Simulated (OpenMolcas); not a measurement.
# Rh⁵⁺ among point charges: CASSCF and CASPT2 levels and susceptibility

Aim: the splitting of the states of Rh⁵⁺ in the field of 4 point charges, its lowest levels with spin-orbit coupling and its magnetic susceptibility.

The numbers are computed with OpenMolcas 26.06 (state-averaged CASSCF and CASPT2, spin-orbit coupling by RASSI with atomic mean-field integrals), except any that are marked as measured or tabulated.

**1. What is computed**

| Item | Value |
| --- | --- |
| Species | Rh⁵⁺ (rhodium, Z = 45, 40 electrons) |
| Basis | ANO-RCC-VDZP [6s5p3d1f], 43 functions |
| Scalar Hamiltonian | DKH2, point nucleus |
| Inactive shells | 1s 2s 2p 3s 3p 3d 4s 4p |
| Active space | 4 electrons in 5 orbitals (4d) |
| Some configurations of this space | 4d⁴ |
| Orbitals | optimised for each spin and parity, averaged over all roots |

Outer shells as boxes (Hund's rule):

4d4
```
4d [↑ ][↑ ][↑ ][↑ ][  ]
```

The ion sits among 4 point charges of -2.5 e arranged as a tetrahedron (Td), 2.51 Å from the ion.

Each step is its own input file, run in one work folder so that later steps find the files of earlier ones. Labels, J, g values, rates, χT and fits are worked out afterwards by a script from the matrices that RASSI stores.

**2. Basis and integrals**

a.inp reads:

```
&GATEWAY
Coord
1

Rh 0.0 0.0 0.0
Basis=ANO-RCC-VDZP
Group=NoSym
NoMove
AngMom=0.0 0.0 0.0
AMFI
XField
4 Angstrom 0
1.449149 1.449149 1.449149 -2.500000
1.449149 -1.449149 -1.449149 -2.500000
-1.449149 1.449149 -1.449149 -2.500000
-1.449149 -1.449149 1.449149 -2.500000
&SEWARD
```

On the command line:

```console
> OMP_NUM_THREADS=1 MOLCAS_MEM=1689 MOLCAS_PROJECT=a pymolcas a.inp > a.log
```

Log:

```text
Basis set label: RH.ANO-RCC...6S5P3D1F.

      Electronic valence basis set:
      ------------------
      Associated Effective Charge  45.000000 au
      Associated Actual Charge     45.000000 au
      Nuclear Model: Point charge

      Shell  nPrim  nBasis  Cartesian Spherical Contaminant
         s      21       6        X
         p      18       5        X
         d      13       3                 X
         f       6       1                 X
                  Relativistic Douglas-Kroll-Hess integrals:
                    - DKH order of Hamiltonian: 2
                    - DKH order of Properties : 0
                  Atomic mean-field integrals
```

**3. Reference wave functions, quintets, 5 roots**

a.inp reads:

```
&RASSCF
FileOrb=start.orb
Symmetry=1
Spin=5
nActEl=4 0 0
Inactive=18
Ras2=5
CIRoot=5 5 1
SDav=5
CIMx=300
Iter=120 100
PrWF=0.3
OrbListing=Nothing
MaxOrb=0
>>> COPY $Project.JobIph JOB001
```

start.orb holds the contracted functions of the basis, ordered by shell, or the orbitals of the step before.

Log, shortened:

```text
[...]
      Number of active orbitals                  5
[...]
      Spin quantum number                      2.0
[...]
      Active orbitals                            5
[...]
      Number of CSFs                             5
      Number of root(s) required                 5
[...]
      Convergence after  7 iterations
[...]
      Natural orbitals and occupation numbers for root  1
      sym 1:   1.000000   1.000000   1.000000   0.000000   1.000000
      Natural orbitals and occupation numbers for root  2
      sym 1:   1.000000  -0.000000   1.000000   1.000000   1.000000
      Natural orbitals and occupation numbers for root  3
      sym 1:  -0.000000   1.000000   1.000000   1.000000   1.000000
::    RASSCF root number  1 Total energy:  -4785.17830057
::    RASSCF root number  2 Total energy:  -4785.17830057
::    RASSCF root number  3 Total energy:  -4785.17830057
::    RASSCF root number  4 Total energy:  -4785.17416511
::    RASSCF root number  5 Total energy:  -4785.17416511
```

**4. CASSCF: triplets, 45 roots**

a.inp reads:

```
&RASSCF
FileOrb=start.orb
Symmetry=1
Spin=3
nActEl=4 0 0
Inactive=18
Ras2=5
CIRoot=45 45 1
SDav=45
CIMx=300
Iter=120 100
PrWF=0.3
OrbListing=Nothing
MaxOrb=0
>>> COPY $Project.JobIph JOB002
```

On the command line:

```console
> OMP_NUM_THREADS=1 MOLCAS_MEM=1689 MOLCAS_PROJECT=a pymolcas a.inp > a.log
```

Log, shortened:

```text
[...]
      Number of active orbitals                  5
[...]
      Spin quantum number                      1.0
[...]
      Active orbitals                            5
[...]
      Number of CSFs                            45
      Number of root(s) required                45
[...]
      Convergence after  7 iterations
[...]
      Natural orbitals and occupation numbers for root  1
      sym 1:   0.482204   0.512950   1.048812   0.634793   1.321241
      Natural orbitals and occupation numbers for root  2
      sym 1:   0.485639   0.656971   1.376043   0.491150   0.990197
      Natural orbitals and occupation numbers for root  3
      sym 1:   0.482526   0.511938   1.323628   0.635609   1.046298
::    RASSCF root number  1 Total energy:  -4785.08248144
::    RASSCF root number  2 Total energy:  -4785.08248144
::    RASSCF root number  3 Total energy:  -4785.08248144
[...]
::    RASSCF root number 27 Total energy:  -4785.05400792
::    RASSCF root number 28 Total energy:  -4785.05400792
::    RASSCF root number 29 Total energy:  -4785.05400792
::    RASSCF root number 30 Total energy:  -4785.05338481
```

**5. Reference wave functions, singlets, 50 roots**

a.inp reads:

```
&RASSCF
FileOrb=start.orb
Symmetry=1
Spin=1
nActEl=4 0 0
Inactive=18
Ras2=5
CIRoot=50 50 1
SDav=50
CIMx=300
Iter=120 100
PrWF=0.3
OrbListing=Nothing
MaxOrb=0
>>> COPY $Project.JobIph JOB003
```

On the command line:

```console
> OMP_NUM_THREADS=1 MOLCAS_MEM=1689 MOLCAS_PROJECT=a pymolcas a.inp > a.log
```

Log, shortened:

```text
[...]
      Number of active orbitals                  5
[...]
      Spin quantum number                      0.0
[...]
      Active orbitals                            5
[...]
      Number of CSFs                            50
      Number of root(s) required                50
[...]
      Convergence after  6 iterations
[...]
      Natural orbitals and occupation numbers for root  1
      sym 1:   0.262145   0.262145   1.606783   0.262145   1.606783
      Natural orbitals and occupation numbers for root  2
      sym 1:   0.188923   0.298022   1.062797   0.905994   1.544263
      Natural orbitals and occupation numbers for root  3
      sym 1:   1.520071   0.170414   0.878925   0.342670   1.087920
::    RASSCF root number  1 Total energy:  -4785.03672147
::    RASSCF root number  2 Total energy:  -4785.03491632
::    RASSCF root number  3 Total energy:  -4785.03491632
[...]
::    RASSCF root number 27 Total energy:  -4784.98472574
::    RASSCF root number 28 Total energy:  -4784.98472574
::    RASSCF root number 29 Total energy:  -4784.96133551
::    RASSCF root number 30 Total energy:  -4784.96052182
```

**6. RASSI: spin-orbit coupling between the states**

a.inp reads:

```
&RASSI
NrOfJobIphs=3 5 45 50
1 2 3 4 5
1 2 3 4 5 6 7 8 9 10 11 12 13 14 15 16 17 18 19 20 21 22 23 24 25 26 27
28 29 30 31 32 33 34 35 36 37 38 39 40 41 42 43 44 45
1 2 3 4 5 6 7 8 9 10 11 12 13 14 15 16 17 18 19 20 21 22 23 24 25 26 27
28 29 30 31 32 33 34 35 36 37 38 39 40 41 42 43 44 45 46 47 48 49 50
IphNames
JOB001
JOB002
JOB003
EJob
SpinOrbit
DIPRint=1.0
SOCoupling=1000.0
Subsets=2
Property=9
'ANGMOM' 1 'ANGMOM' 2 'ANGMOM' 3 'MLTPL  1' 1 'MLTPL  1' 2 'MLTPL  1' 3
'AMFI' 1 'AMFI' 2 'AMFI' 3
SOProperty=3
'ANGMOM' 1 'ANGMOM' 2 'ANGMOM' 3
```

Log, shortened:

```text
SPIN-FREE ENERGIES:
  (Shifted by EMIN (a.u.) =      -4785.1783005659)
 SF State       Relative EMIN(au)   Rel lowest level(eV)    D:o, cm**(-1)      L_eff
     1             0.0000000000        0.0000000000              0.0000         2.0
     2             0.0000000000        0.0000000000              0.0000         2.0
     3             0.0000000000        0.0000000000              0.0000         2.0
     4             0.0041354530        0.1125314077            907.6270         2.0
     5             0.0041354530        0.1125314077            907.6270         2.0
     6             0.0958191230        2.6073711655          21029.8667         4.9
     7             0.0958191230        2.6073711655          21029.8667         4.9
     8             0.0958191230        2.6073711655          21029.8667         4.9
     9             0.0971376179        2.6432492399          21319.2429         5.0
    10             0.0971376179        2.6432492399          21319.2429         5.0
[...]
Eigenvalues of complex Hamiltonian:
   -----------------------------------
  (Shifted by EMIN (a.u.) =      -4785.1783005659)
 SO State       Relative EMIN(au)   Rel lowest level(eV)    D:o, cm**(-1)     J-value
     1            -0.0141226596        0.0000000000              0.0000         0.1
     2            -0.0111157652        0.0818217640            659.9370         0.7
     3            -0.0111157652        0.0818217640            659.9370         0.9
     4            -0.0111157652        0.0818217640            659.9370         0.8
     5            -0.0066686833        0.2028330290           1635.9587         1.8
     6            -0.0066686833        0.2028330290           1635.9587         1.3
     7            -0.0066686833        0.2028330290           1635.9587         1.7
     8            -0.0054296283        0.2365494311           1907.8998         2.0
     9            -0.0054296283        0.2365494311           1907.8998         1.1
    10            -0.0008647241        0.3607668019           2909.7805         2.9
    11            -0.0008647241        0.3607668019           2909.7805         2.1
[...]
```

These steps: 22 s of run time, 1 thread of Arm Neoverse V2, shared host.

States without spin-orbit coupling:

| state | degeneracy | E (cm-1) | free-ion L (%) |
| --- | --- | --- | --- |
| 5T2 | 3 | 0 | D (100) |
| 5E | 2 | 908 | D (100) |
| 3T1 | 3 | 21030 | H (96) |
| 3T2 | 3 | 21319 | H (98) |
| 3T1 | 3 | 21921 | H (94) |
| 3E | 2 | 21984 | H (100) |
| 3T1 | 3 | 24100 | P (72) |
| 3T2 | 3 | 24837 | F (93) |
| 3T1 | 3 | 24994 | F (69) |
| 3A2 | 1 | 25203 | F (100) |
| 3T2 | 3 | 26381 | G (94) |
| 3E | 2 | 26918 | G (99) |
| 3T1 | 3 | 27279 | G (94) |
| 3A1 | 1 | 27416 | G (100) |
| 1A1 | 1 | 31073 | I (83) |
| 1T1 | 3 | 31469 | I (91) |
| 1T2 | 3 | 31852 | I (99) |
| 1A2 | 1 | 32607 | I (100) |
| 1E | 2 | 32717 | I (90) |
| 1T2 | 3 | 32749 | I (98) |
| 1A1 | 1 | 33692 | G (81) |
| 3T2 | 3 | 33914 | D (100) |
| 1T1 | 3 | 34006 | G (91) |
| 1E | 2 | 34235 | G (91) |

With spin-orbit coupling:

```csv
E (cm-1),Degeneracy,Label,2S+1
0.0,1,A1,5
659.9,3,T1,5
1636,3,T2,5
1908,2,E,5
2910,3,T1,5
3269,3,T2,5
3729,1,A2,5
4653,3,T2,5
4818,2,E,5
4875,3,T1,5
4939,1,A1,5
21186,1,A1,3
22135,3,T1,3
22199,2,E,3
22628,1,A1,3
22663,3,T2,3
23549,3,T1,3
23631,3,T2,3
24013,3,T1,3
24014,2,E,3
24708,2,E,3
24750,3,T2,3
24764,1,A2,3
25052,3,T1,3
```

The table of states holds 24 of 43 computed; the rest, higher up, is left out.

Powder χT (cm³ K/mol): 0.00 at 2 K, 0.01 at 5 K, 0.02 at 10 K, 0.03 at 20 K, 0.08 at 50 K, 0.16 at 100 K, 0.24 at 150 K, 0.33 at 200 K, 0.41 at 250 K, 0.49 at 300 K.

A ligand-field fit to the states below 45000 cm-1 gives 10Dq = -938 cm-1, B = 1041 cm-1 and C = 4265 cm-1 (C/B = 4.10), with a deviation of 18 cm-1.

(Part 1 of 2 ends here.)
